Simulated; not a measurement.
Crystal: MnRu.

```xyz
2
Lattice="2.6252 0.0000 0.0000 -1.3126 2.2735 0.0000 0.0000 0.0000 4.0655" Properties=species:S:1:pos:R:3 pbc="T T T"
Ru    0.0000    1.5157    0.0000
Mn    1.3126    0.7578    2.0328
```

The cell comes from a database or a generator and needn't be the stable form of this composition.

Alike in all runs: program unnamed; functional PBEsol; potentials or basis built-in PAW; cutoff 420 eV (not typed: the program's choice for these potentials); k mesh 9 × 9 × 5; occupations fermi-dirac, width 0.05 eV; hubbard terms Mn d U = 6 eV, Ru d U = 6 eV.

Starts and where they ended:

| start | free energy over the lowest (meV/atom) | net moment (μB) | site or absolute moments (μB) | gap |
| --- | --- | --- | --- | --- |
| collinear spin, random start of up to 3.32 μB | 0.0 | 3.43 | Ru -0.91; Mn +4.17 | none (metal or under the smearing width) |
| non-collinear spin, random start of up to 3.32 μB | 0.9 | 3.44 | absolute 5.40 | none (metal or under the smearing width) |
| collinear spin, antiferromagnetic start of up to 4 μB | 0.0 | -3.43 | Ru +0.91; Mn -4.17 | none (metal or under the smearing width) |
| non-collinear spin, antiferromagnetic start of up to 4 μB | 0.0 | 3.43 | absolute 5.40 | none (metal or under the smearing width) |
| no spin polarisation | 2010.7 | - | - | none (metal or under the smearing width) |
| collinear spin, ferrimagnetic start of up to 2 μB | 0.0 | -3.43 | Ru +0.91; Mn -4.17 | none (metal or under the smearing width) |
| collinear spin, ferromagnetic start of up to 4 μB | 0.0 | 3.43 | Ru -0.91; Mn +4.17 | none (metal or under the smearing width) |

Allowing spin polarisation gains 2011 meV/atom. A still lower state may exist.

Caveats: the cell is far from rest, so the order of the states can change on relaxing; the U is typed as a test and isn't derived for this compound; the magnetic or orbital state may not be the lowest (some runs); the starting moments weren't kept (some runs); U without spin polarisation on a metal has little footing (some runs).

Run times: 7 timed runs behind this (PBEsol+U single point; inputs of 2 atoms) took 2.8 s to 2.5 min of wall time each (median 46 s), on 2 threads of Arm Neoverse V2. Launch command: `dft run input.yaml --threads 2 --pin off --max-ram 5632MiB --backend cpu --events-out ev --progress --plain --runs-dir out`. The hosts were shared, and the program was a development build.
